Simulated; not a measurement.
# BeSeS3: a trial structure relaxed, part 3 of 4

Aim: relax a trial structure of BeSeS3 and see where it ends.

DFT PBE, scalar-relativistic, plane waves, PAW. Earlier steps stand in the parts before.

## Step 7: A loose first relaxation (after the kick)

File input.yaml:

```yaml
crystal:
  lattice:
    - [5.3778750355, 0.0, 0.0]
    - [1.2975580669, 5.375517512, 0.0]
    - [0.4844645079, 0.4031759939, 10.1728165193]
  atoms:
    - { symbol: Be, position: [0.7616333409, 0.7007794152, 0.3721974248] }
    - { symbol: Be, position: [0.7325008633, 0.7025681015, 0.8297426837] }
    - { symbol: Se, position: [0.8392273249, 0.0741481106, 0.9547220329] }
    - { symbol: Se, position: [0.0487330994, 0.9969869397, 0.4596587429] }
    - { symbol: S, position: [0.4701150693, 0.0223885974, 0.8853896375] }
    - { symbol: S, position: [0.4775250373, 0.8796090168, 0.4993256341] }
    - { symbol: S, position: [0.8411754732, 0.4625154474, 0.9825114338] }
    - { symbol: S, position: [0.8137247807, 0.4013220016, 0.4917683573] }
    - { symbol: S, position: [0.9952953344, 0.8793293826, 0.2583283505] }
    - { symbol: S, position: [0.0200696767, 0.880352987, 0.7663557025] }
basis:
  ecutwfc: 420
kpoints:
  mp_grid: { grid: [4, 4, 2] }
hamiltonian:
  xc: pbe
scf:
  occupations: { method: gaussian, width: 0.1 }
  lower_state_search: "off"
output:
  forces: true
  stress: true
  eigenvalues: true
relax:
  adjacent_minimum: "off"
  f_tol: 0.04
  max_steps: 70
  cell: { stress_tol: 0.4 }
```

Launch:

```sh
$ dft run input.yaml --threads 1 --pin off --max-ram 2560MiB --backend cpu --events-out ev --progress --plain --runs-dir out
```

Standard output:

```text
Warning: RAYON_NUM_THREADS=1 ignored (pool sized by the plan → 1); use --threads N
Engine: dft, x86_64-unknown-linux-gnu
Pseudopotentials: kind: paw
Pseudopotential: Be, paw, valence charge 2, recommended cutoff 420 eV (normal), Be.paw
Pseudopotential: Se, paw, valence charge 16, recommended cutoff 420 eV (normal), Se.paw
Pseudopotential: S, paw, valence charge 6, recommended cutoff 420 eV (normal), S.paw
Functional definition: PBE
  parameter kappa = 0.804
  parameter beta = 0.06672455060314922
  exchange = pbe_x(kappa = kappa, mu = beta*pi^2/3)
  correlation = pbe_c(beta = beta)
Crystal: 10 atoms, lattice volume = 294.085 Å³
Basis set: ecut = 420 eV, 5727 PW (Γ), exchange–correlation on 72×80×144 points (8 copies of the dense FFT grid, shifted against one another)
Bands: 46, of which v1, the nominal top of the filled ones, is band 36 counted from 1 (35 counted from 0)
Symmetry: 1 space group operations
Space group: P1 (ITA 1), of the structure as read, at distance tolerance 6.7e-5 Å
k-points: 20 of 32 (time reversal used)
Non-local potential: Be, projectors of the file, l = 0: 2, l = 1: 2, l = 2: 1
Non-local potential: Se, projectors of the file, l = 0: 2, l = 1: 2, l = 2: 3, l = 3: 1
Non-local potential: S, projectors of the file, l = 0: 2, l = 1: 2, l = 2: 2
PAW form: soft (Blöchl's): semilocal exchange-correlation on the pseudo side does not see the compensation charge
PAW one-centre angular grid: Be, 110 points (default); XC on 64 Gauss nodes
PAW one-centre angular grid: Se, 590 points (default); XC on 64 Gauss nodes
PAW one-centre angular grid: S, 110 points (default); XC on 64 Gauss nodes
Initial density: superposition of atomic densities (neutral atoms: chi_scale 0, normalization atom), corrected by the library's trained network
Initial wavefunctions: pseudopotential atomic-orbital guess
Functional: x = pbe(κ = 0.804, μ = 0.2195149727645171), c = pbe(β = 0.06672455060314922)
SCF iter   1: F=—  HF=-16535.469513 eV  |F-HF|=—  |Δ(HF+E_count)|=         —  Δρ=4.14e-3  dr2=1.21e-1  ethr=1.77e-3  ⟨swp⟩=8.5  Hψ=4370  notcnv=0  defer=1
preconditioner: auto → Resta (q_TF=auto, 2.158 Å⁻¹)  ε∞=3.9  [insulator: Δε(μ)=0.353 eV  Ē_g=9.203 eV  σ=0.100 eV  W_gap=0.99  n_scr=44 (ndim 8)  ℏωp=15.6 eV  f_vac=0.215  D(μ)=0.04/eV (n_scr^D=0)  ε∞_Penn≈3.9]
SCF iter   2: F=—  HF=-16535.444962 eV  |F-HF|=—  |Δ(HF+E_count)|=   2.46e-2  Δρ=1.93e-3  dr2=2.34e-2  ethr=1.68e-4  ⟨swp⟩=2.0  Hψ=1420  notcnv=0  defer=2
SCF iter   3: F=—  HF=-16535.439920 eV  |F-HF|=—  |Δ(HF+E_count)|=   5.04e-3  Δρ=6.46e-4  dr2=3.37e-3  ethr=3.25e-5  ⟨swp⟩=2.7  Hψ=1268  notcnv=0  defer=2
SCF iter   4: F=—  HF=-16535.439441 eV  |F-HF|=—  |Δ(HF+E_count)|=   4.79e-4  Δρ=2.72e-4  dr2=4.41e-4  ethr=4.68e-6  ⟨swp⟩=2.6  Hψ=1483  notcnv=0  defer=2
SCF iter   5: F=—  HF=-16535.439479 eV  |F-HF|=—  |Δ(HF+E_count)|=   3.84e-5  Δρ=1.21e-4  dr2=1.07e-4  ethr=6.13e-7  ⟨swp⟩=2.7  Hψ=1535  notcnv=0  defer=2
SCF iter   6: F=—  HF=-16535.439483 eV  |F-HF|=—  |Δ(HF+E_count)|=   4.17e-6  Δρ=4.91e-5  dr2=1.59e-5  ethr=1.49e-7  ⟨swp⟩=2.7  Hψ=1480  notcnv=0  defer=2
SCF iter   7: F=—  HF=-16535.439539 eV  |F-HF|=—  |Δ(HF+E_count)|=   5.56e-5  Δρ=1.94e-5  dr2=2.56e-6  ethr=2.21e-8  ⟨swp⟩=2.1  Hψ=1352  notcnv=0  defer=18
SCF iter   8: F=—  HF=-16535.439540 eV  |F-HF|=—  |Δ(HF+E_count)|=   1.12e-6  Δρ=8.04e-6  dr2=4.24e-7  ethr=3.55e-9  ⟨swp⟩=2.0  Hψ=1198  notcnv=0  defer=18
SCF iter   9: F=-16535.439540 eV  HF=-16535.439540 eV  |F-HF|=1.34e-8  |Δ(HF+E_count)|=   2.39e-7  Δρ=3.72e-6  dr2=9.41e-8  ethr=1.39e-10  ⟨swp⟩=11.5  Hψ=3771  notcnv=0
SCF 1 converged in 9 iterations: F = -16535.439540 eV  dr2 = 9.41e-8
relax step   1: F+E_penalty+E_count = -16535.43954041 eV  Δ(F+E_penalty+E_count) = +0.000e0 eV  max|allowed force component| = 8.319e-1 eV/Å  Δτ_max = 0.0000 Å  P = +0.340 GPa  Ω = 294.085 Å³  (9 SCF iters, dr2 threshold 1.00e-7 eV, accepted)
[... from here on, the SCF cycles and remarks between the steps are left out ...]
relax step   2: F+E_penalty+E_count = -16535.62163399 eV  Δ(F+E_penalty+E_count) = -1.821e-1 eV  max|allowed force component| = 5.712e-1 eV/Å  Δτ_max = 0.1901 Å  P = -0.056 GPa  Ω = 302.537 Å³  energy of the carried Pulay correction = -2.715e-4 eV  (8 SCF iters, dr2 threshold 1.00e-6 eV, accepted)
relax step   3: F+E_penalty+E_count = -16535.75603710 eV  Δ(F+E_penalty+E_count) = -1.344e-1 eV  max|allowed force component| = 3.542e-1 eV/Å  Δτ_max = 0.1137 Å  P = -0.106 GPa  Ω = 310.685 Å³  energy of the carried Pulay correction = -5.260e-4 eV  (8 SCF iters, dr2 threshold 1.00e-6 eV, accepted)
relax step   4: F+E_penalty+E_count = -16535.90097958 eV  Δ(F+E_penalty+E_count) = -1.449e-1 eV  max|allowed force component| = 3.706e-1 eV/Å  Δτ_max = 0.1909 Å  P = -0.001 GPa  Ω = 319.704 Å³  energy of the carried Pulay correction = -8.000e-4 eV  (8 SCF iters, dr2 threshold 1.00e-6 eV, accepted)
relax step   5: F+E_penalty+E_count = -16535.97806337 eV  Δ(F+E_penalty+E_count) = -7.708e-2 eV  max|allowed force component| = 2.559e-1 eV/Å  Δτ_max = 0.2000 Å  P = -0.091 GPa  Ω = 321.765 Å³  energy of the carried Pulay correction = -8.614e-4 eV  (8 SCF iters, dr2 threshold 1.00e-6 eV, accepted)
relax step   6: F+E_penalty+E_count = -16536.03400244 eV  Δ(F+E_penalty+E_count) = -5.594e-2 eV  max|allowed force component| = 2.421e-1 eV/Å  Δτ_max = 0.1938 Å  P = -0.165 GPa  Ω = 321.030 Å³  energy of the carried Pulay correction = -8.396e-4 eV  (8 SCF iters, dr2 threshold 1.00e-6 eV, accepted)
relax step   7: F+E_penalty+E_count = -16536.06859991 eV  Δ(F+E_penalty+E_count) = -3.460e-2 eV  max|allowed force component| = 2.317e-1 eV/Å  Δτ_max = 0.1944 Å  P = -0.173 GPa  Ω = 319.044 Å³  energy of the carried Pulay correction = -7.802e-4 eV  (8 SCF iters, dr2 threshold 1.00e-6 eV, accepted)
relax step   8: F+E_penalty+E_count = -16536.09807999 eV  Δ(F+E_penalty+E_count) = -2.948e-2 eV  max|allowed force component| = 1.226e-1 eV/Å  Δτ_max = 0.2000 Å  P = -0.039 GPa  Ω = 320.403 Å³  energy of the carried Pulay correction = -8.209e-4 eV  (8 SCF iters, dr2 threshold 1.00e-6 eV, accepted)
relax step   9: F+E_penalty+E_count = -16536.11833376 eV  Δ(F+E_penalty+E_count) = -2.025e-2 eV  max|allowed force component| = 2.189e-1 eV/Å  Δτ_max = 0.1950 Å  P = -0.239 GPa  Ω = 321.036 Å³  energy of the carried Pulay correction = -8.398e-4 eV  (8 SCF iters, dr2 threshold 9.40e-7 eV, accepted)
relax step  10: F+E_penalty+E_count = -16536.15534507 eV  Δ(F+E_penalty+E_count) = -3.701e-2 eV  max|allowed force component| = 2.581e-1 eV/Å  Δτ_max = 0.1970 Å  P = -0.230 GPa  Ω = 321.956 Å³  energy of the carried Pulay correction = -8.671e-4 eV  (8 SCF iters, dr2 threshold 1.00e-6 eV, accepted)
relax step  11: F+E_penalty+E_count = -16536.20405025 eV  Δ(F+E_penalty+E_count) = -4.871e-2 eV  max|allowed force component| = 2.621e-1 eV/Å  Δτ_max = 0.1952 Å  P = -0.204 GPa  Ω = 322.810 Å³  energy of the carried Pulay correction = -8.925e-4 eV  (8 SCF iters, dr2 threshold 1.00e-6 eV, accepted)
relax step  12: F+E_penalty+E_count = -16536.26628823 eV  Δ(F+E_penalty+E_count) = -6.224e-2 eV  max|allowed force component| = 3.393e-1 eV/Å  Δτ_max = 0.1953 Å  P = -0.265 GPa  Ω = 322.978 Å³  energy of the carried Pulay correction = -8.974e-4 eV  (8 SCF iters, dr2 threshold 1.00e-6 eV, accepted)
relax step  13: F+E_penalty+E_count = -16536.36529419 eV  Δ(F+E_penalty+E_count) = -9.901e-2 eV  max|allowed force component| = 3.378e-1 eV/Å  Δτ_max = 0.1951 Å  P = +0.010 GPa  Ω = 322.967 Å³  energy of the carried Pulay correction = -8.971e-4 eV  (8 SCF iters, dr2 threshold 1.00e-6 eV, accepted)
relax step  14: F+E_penalty+E_count = -16536.49769344 eV  Δ(F+E_penalty+E_count) = -1.324e-1 eV  max|allowed force component| = 3.390e-1 eV/Å  Δτ_max = 0.1958 Å  P = -0.047 GPa  Ω = 323.825 Å³  energy of the carried Pulay correction = -9.225e-4 eV  (8 SCF iters, dr2 threshold 1.00e-6 eV, accepted)
relax step  15: F+E_penalty+E_count = -16536.61858212 eV  Δ(F+E_penalty+E_count) = -1.209e-1 eV  max|allowed force component| = 4.099e-1 eV/Å  Δτ_max = 0.1948 Å  P = +0.326 GPa  Ω = 325.795 Å³  energy of the carried Pulay correction = -9.805e-4 eV  (8 SCF iters, dr2 threshold 1.00e-6 eV, accepted)
relax step  16: F+E_penalty+E_count = -16536.77091035 eV  Δ(F+E_penalty+E_count) = -1.523e-1 eV  max|allowed force component| = 2.674e-1 eV/Å  Δτ_max = 0.2000 Å  P = +0.053 GPa  Ω = 334.111 Å³  energy of the carried Pulay correction = -1.221e-3 eV  (8 SCF iters, dr2 threshold 1.00e-6 eV, accepted)
relax step  17: F+E_penalty+E_count = -16536.87551924 eV  Δ(F+E_penalty+E_count) = -1.046e-1 eV  max|allowed force component| = 2.295e-1 eV/Å  Δτ_max = 0.2000 Å  P = -0.228 GPa  Ω = 338.518 Å³  energy of the carried Pulay correction = -1.346e-3 eV  (8 SCF iters, dr2 threshold 1.00e-6 eV, accepted)
relax step  18: F+E_penalty+E_count = -16537.00417930 eV  Δ(F+E_penalty+E_count) = -1.287e-1 eV  max|allowed force component| = 1.489e-1 eV/Å  Δτ_max = 0.2000 Å  P = -0.086 GPa  Ω = 338.271 Å³  energy of the carried Pulay correction = -1.339e-3 eV  (8 SCF iters, dr2 threshold 1.00e-6 eV, accepted)
relax step  19: F+E_penalty+E_count = -16537.01207558 eV  Δ(F+E_penalty+E_count) = -7.896e-3 eV  max|allowed force component| = 8.197e-1 eV/Å  Δτ_max = 0.1681 Å  P = +0.386 GPa  Ω = 336.568 Å³  energy of the carried Pulay correction = -1.291e-3 eV  (8 SCF iters, dr2 threshold 1.00e-6 eV, accepted)
relax step  20: F+E_penalty+E_count = -16537.06826259 eV  Δ(F+E_penalty+E_count) = -5.619e-2 eV  max|allowed force component| = 1.856e-1 eV/Å  Δτ_max = 0.0950 Å  P = +0.125 GPa  Ω = 336.245 Å³  energy of the carried Pulay correction = -1.282e-3 eV  (7 SCF iters, dr2 threshold 1.00e-6 eV, accepted)
relax step  21: F+E_penalty+E_count = -16537.09064839 eV  Δ(F+E_penalty+E_count) = -2.239e-2 eV  max|allowed force component| = 1.307e-1 eV/Å  Δτ_max = 0.2000 Å  P = -0.069 GPa  Ω = 338.897 Å³  energy of the carried Pulay correction = -1.357e-3 eV  (8 SCF iters, dr2 threshold 1.00e-6 eV, accepted)
relax step  22: F+E_penalty+E_count = -16537.09787304 eV  Δ(F+E_penalty+E_count) = -7.225e-3 eV  max|allowed force component| = 2.871e-1 eV/Å  Δτ_max = 0.1789 Å  P = -0.116 GPa  Ω = 338.446 Å³  energy of the carried Pulay correction = -1.344e-3 eV  (8 SCF iters, dr2 threshold 1.00e-6 eV, accepted)
relax step  23: F+E_penalty+E_count = -16537.10804373 eV  Δ(F+E_penalty+E_count) = -1.017e-2 eV  max|allowed force component| = 9.086e-2 eV/Å  Δτ_max = 0.0419 Å  P = -0.092 GPa  Ω = 337.816 Å³  energy of the carried Pulay correction = -1.327e-3 eV  (7 SCF iters, dr2 threshold 1.00e-6 eV, accepted)
relax step  24: F+E_penalty+E_count = -16537.11249538 eV  Δ(F+E_penalty+E_count) = -4.452e-3 eV  max|allowed force component| = 1.003e-1 eV/Å  Δτ_max = 0.0896 Å  P = -0.081 GPa  Ω = 334.897 Å³  energy of the carried Pulay correction = -1.244e-3 eV  (8 SCF iters, dr2 threshold 5.16e-7 eV, accepted)
relax step  25: F+E_penalty+E_count = -16537.11824352 eV  Δ(F+E_penalty+E_count) = -5.748e-3 eV  max|allowed force component| = 1.332e-1 eV/Å  Δτ_max = 0.0877 Å  P = -0.096 GPa  Ω = 332.626 Å³  energy of the carried Pulay correction = -1.179e-3 eV  (8 SCF iters, dr2 threshold 6.29e-7 eV, accepted)
relax step  26: F+E_penalty+E_count = -16537.12600990 eV  Δ(F+E_penalty+E_count) = -7.766e-3 eV  max|allowed force component| = 1.123e-1 eV/Å  Δτ_max = 0.2000 Å  P = +0.078 GPa  Ω = 327.160 Å³  energy of the carried Pulay correction = -1.020e-3 eV  (8 SCF iters, dr2 threshold 1.00e-6 eV, accepted)
relax step  27: F+E_penalty+E_count = -16537.12991910 eV  Δ(F+E_penalty+E_count) = -3.909e-3 eV  max|allowed force component| = 5.751e-2 eV/Å  Δτ_max = 0.0561 Å  P = -0.001 GPa  Ω = 325.030 Å³  energy of the carried Pulay correction = -9.580e-4 eV  (7 SCF iters, dr2 threshold 7.88e-7 eV, accepted)
relax step  28: F+E_penalty+E_count = -16537.12949493 eV  Δ(F+E_penalty+E_count) = +4.242e-4 eV  max|allowed force component| = 8.264e-2 eV/Å  Δτ_max = 0.0651 Å  P = -0.072 GPa  Ω = 322.488 Å³  energy of the carried Pulay correction = -8.829e-4 eV  (8 SCF iters, dr2 threshold 2.07e-7 eV, rejected (line search))
relax step  29: F+E_penalty+E_count = -16537.13235332 eV  Δ(F+E_penalty+E_count) = -2.434e-3 eV  max|allowed force component| = 2.209e-2 eV/Å  Δτ_max = 0.0309 Å  P = -0.006 GPa  Ω = 323.715 Å³  energy of the carried Pulay correction = -9.192e-4 eV  (9 SCF iters, accepted)
relax step  30: F+E_penalty+E_count = -16537.13364766 eV  Δ(F+E_penalty+E_count) = -1.294e-3 eV  max|allowed force component| = 3.563e-2 eV/Å  Δτ_max = 0.0658 Å  P = +0.005 GPa  Ω = 320.928 Å³  energy of the carried Pulay correction = -8.365e-4 eV  (9 SCF iters, accepted)
relax step  31: F+E_penalty+E_count = -16537.13868216 eV  Δ(F+E_penalty+E_count) = -5.035e-3 eV  max|allowed force component| = 3.599e-2 eV/Å  Δτ_max = 0.0000 Å  P = +0.030 GPa  Ω = 320.928 Å³  stress off target by 9.07e-2 GPa  SCF on the basis re-selected at this cell (its energy is not comparable with the rows above)  (7 SCF iters)
basis re-selected at this cell: Δ(F+E_penalty+E_count) = -5.035e-3 eV, ΔP = +0.025 GPa vs the last step (what re-selecting the basis moved, of the pressure what is left beyond the Pulay correction that the steps carried, after the strain that the cell walked since its last selection, with what the two solves' SCF thresholds leave and, on support functions, any second-order correction that the steps lacked; it is no measure of the basis error at this ecutwfc). The dense FFT grid was sized anew with the basis: this SCF ran on 36×40×75 points, the steps before it on 36×40×72, so part of this shift can come from that change (see relax.cell in the input reference). This SCF's stress stands 9.07e-2 GPa from its target on what of the cell is left free (relax.cell.stress_tol is 4.00e-1 GPa) and its largest allowed force component is 3.60e-2 eV/Å (relax.f_tol is 4.00e-2 eV/Å): within both
SCF converged after 7 iterations
Free energy (F): -16537.138682 eV
Harris-Foulkes:  -16537.138682 eV  (|F-HF|=1.60e-9)
Internal energy: -16537.138682 eV  (E = F + TS)
E sigma→0 (E₀):  -16537.138682 eV
Fermi energy:    2.020495 eV
--- Per-component energies (eV) ---
  E_band       = -1188.974743
  E_kinetic    = 906.173096
  E_local      = -8710.658500  (includes V_loc(G=0)·N_el)
  E_nonlocal   = -1003.883382
  E_hartree    = 3985.944951
  E_xc         = -822.720714
  E_vxc        = -751.422248  (∫ρ·V_xc dr)
  E_paw        = -7546.831422  (= ΣΔE_a)
  E_vpaw       = 398.929727  (= ΣTr[D̂ρ^β])
  E_aug_tail   = -0.001198  (compensation charges beyond the density's cutoff)
  E_ewald      = -3345.161513
  E_smearing   = -0.000000  (= −TS)
  E_closure    = -0.000000  (closes the sum)
  Σ components = -16537.138682   (vs F -16537.138682, Δ=0.00e0)
--- Forces (eV/Å), atoms counted from 1 ---
  atom   1  Be     0.01011567    -0.00087551    -0.03324547
  atom   2  Be     0.00993082    -0.01639247     0.01240539
  atom   3  Se     0.02759436     0.02359779     0.03414425
  atom   4  Se     0.01937750    -0.00892192     0.02469707
  atom   5  S      0.01767187    -0.00609535    -0.03598802
  atom   6  S     -0.03151337     0.02089203     0.00017939
  atom   7  S     -0.02920582    -0.00948760    -0.01796475
  atom   8  S      0.01187081    -0.01181027    -0.00201656
  atom   9  S     -0.00983897     0.00248778     0.01444715
  atom  10  S     -0.02600095     0.00660451     0.00334527
  max |Σ_I F_I| component: 3.73e-6 eV/Å
--- Stress (GPa, compression-positive) ---
        0.019664       0.018893       0.078049
        0.018896       0.064007      -0.021506
        0.078054      -0.021498       0.004987
  P = ⅓ Tr σ = 0.0296 GPa (0.296 kbar)
--- Band table (eV; the first three rows and the last of 20) ---
  k-point 0: bands = ["-48.2609", "-48.2592", "-48.1782", "-48.1579", "-48.1321", "-46.9682", "-46.9634", "-46.7786", "-46.7046", "-46.6644", "-14.7661", "-14.2678", "-12.9503", "-11.0492", "-10.7464", "-10.1156", "-9.0267", "-8.5742", "-4.4010", "-3.6394", "-3.5040", "-3.3272", "-3.2185", "-2.8288", "-2.3554", "-2.1559", "-2.0627", "-1.0559", "-0.7756", "-0.3473", "-0.1270", "-0.0176", "0.0794", "0.4394", "0.5180", "0.6836", "2.9465", "3.2063", "3.6467", "3.7783", "4.0670", "5.2726", "5.4213", "5.6294", "5.8493", "6.8154"]
[... 3 lines left out ...]
--- Relaxed structure (30 steps of the walk, 29 accepted, 1 SCFs on fresh bases) ---
  F+E_penalty+E_count = -16537.13868216 eV   max|allowed force component| = 3.599e-2 eV/Å   (the final SCF, on the basis selected at the relaxed cell)
  cell:  # Å, volume = 320.9280 Å³
    - [5.179031514801535, -0.15196784403668134, 0.2815175798658602]
    - [1.0976804546242405, 5.705530251816263, -0.16418373424887703]
    - [0.9876789288569864, -0.02226050125633955, 10.853286617039226]
  atoms:
    - { symbol: Be, position: [0.9577784032432322, 0.6114323640826176, 0.37213753821595175] }
    - { symbol: Be, position: [0.6246205549722702, 0.8346552242288223, 0.9006104766651909] }
    - { symbol: Se, position: [0.7559694257452051, 0.2686003792378278, 0.9403869788759274] }
    - { symbol: Se, position: [0.23077516996995867, 0.8831476031040815, 0.4041445605582321] }
    - { symbol: S, position: [0.48153314287144033, 0.05601224786070465, 1.0468499948248575] }
    - { symbol: S, position: [0.6065258401128831, 0.7401148800588334, 0.49427412545723176] }
    - { symbol: S, position: [0.4882774066423563, 0.539557894143021, 0.8585189851466511] }
    - { symbol: S, position: [0.7491942045744575, 0.3897179311538037, 0.45953311240791045] }
    - { symbol: S, position: [1.2147383028261043, 0.6874054957506628, 0.23151430524676153] }
    - { symbol: S, position: [-0.10941245085790968, 0.9893559801796232, 0.792029922601283] }
```

Run time: 6.7 min. Hardware: 1 thread of Intel Xeon 6975P-C (Granite Rapids), shared host; peak memory 0.6 GiB.

Step by step:

| step | E - E(step 1) (eV/cell) | largest force component (eV/Å) | pressure (GPa) | volume (Å³) |
| --- | --- | --- | --- | --- |
| 1 | 0.0000 | 0.8319 | 0.34 | 294.08 |
| 2 | -0.1821 | 0.5712 | -0.06 | 302.54 |
| 3 | -0.3165 | 0.3542 | -0.11 | 310.68 |
| 4 | -0.4614 | 0.3706 | 0.00 | 319.70 |
| 5 | -0.5385 | 0.2559 | -0.09 | 321.76 |
| 6 | -0.5945 | 0.2421 | -0.17 | 321.03 |
| 7 | -0.6291 | 0.2317 | -0.17 | 319.04 |
| 8 | -0.6585 | 0.1226 | -0.04 | 320.40 |
| 9 | -0.6788 | 0.2189 | -0.24 | 321.04 |
| 10 | -0.7158 | 0.2581 | -0.23 | 321.96 |
| 11 | -0.7645 | 0.2621 | -0.20 | 322.81 |
| 12 | -0.8267 | 0.3393 | -0.27 | 322.98 |
| 13 | -0.9258 | 0.3378 | 0.01 | 322.97 |
| 14 | -1.0582 | 0.3390 | -0.05 | 323.83 |
| 15 | -1.1790 | 0.4099 | 0.33 | 325.79 |
| 16 | -1.3314 | 0.2674 | 0.05 | 334.11 |
| 17 | -1.4360 | 0.2295 | -0.23 | 338.52 |
| 18 | -1.5646 | 0.1489 | -0.09 | 338.27 |
| 19 | -1.5725 | 0.8197 | 0.39 | 336.57 |
| 20 | -1.6287 | 0.1856 | 0.12 | 336.25 |
| 21 | -1.6511 | 0.1307 | -0.07 | 338.90 |
| 22 | -1.6583 | 0.2871 | -0.12 | 338.45 |
| 23 | -1.6685 | 0.0909 | -0.09 | 337.82 |
| 24 | -1.6730 | 0.1003 | -0.08 | 334.90 |
| 25 | -1.6787 | 0.1332 | -0.10 | 332.63 |
| 26 | -1.6865 | 0.1123 | 0.08 | 327.16 |
| 27 | -1.6904 | 0.0575 | 0.00 | 325.03 |
| 28 | -1.6900 | 0.0826 | -0.07 | 322.49 |
| 29 | -1.6928 | 0.0221 | -0.01 | 323.71 |
| 30 | -1.6941 | 0.0356 | 0.00 | 320.93 |
| 31 | -1.6991 | 0.0360 | 0.03 | 320.93 |

Step 1 is the start. Step 31 repeats the geometry before it on a plane-wave basis chosen anew for that cell, so its energy need not be comparable with the rows above. Step 28 was tried and not accepted.

|  | before | after | change |
| --- | --- | --- | --- |
| a (Å) | 5.378 | 5.189 | -3.5 % |
| b (Å) | 5.530 | 5.812 | +5.1 % |
| c (Å) | 10.192 | 10.898 | +6.9 % |
| α (°) | 87.16 | 90.75 | +4.1 % |
| β (°) | 87.28 | 81.69 | -6.4 % |
| γ (°) | 76.43 | 80.90 | +5.8 % |
| volume (Å³/atom) | 29.41 | 32.09 | +9.1 % |
| shortest distance (Å) | 1.980 | 1.979 | -0.1 % |
| space group (0.01 Å) | P1 | P1 | same |

The end holds layers, chains or molecules that no bond joins, and this functional has no dispersion term, so the space between them comes out too large.

(Part 3 of 4 ends here.)
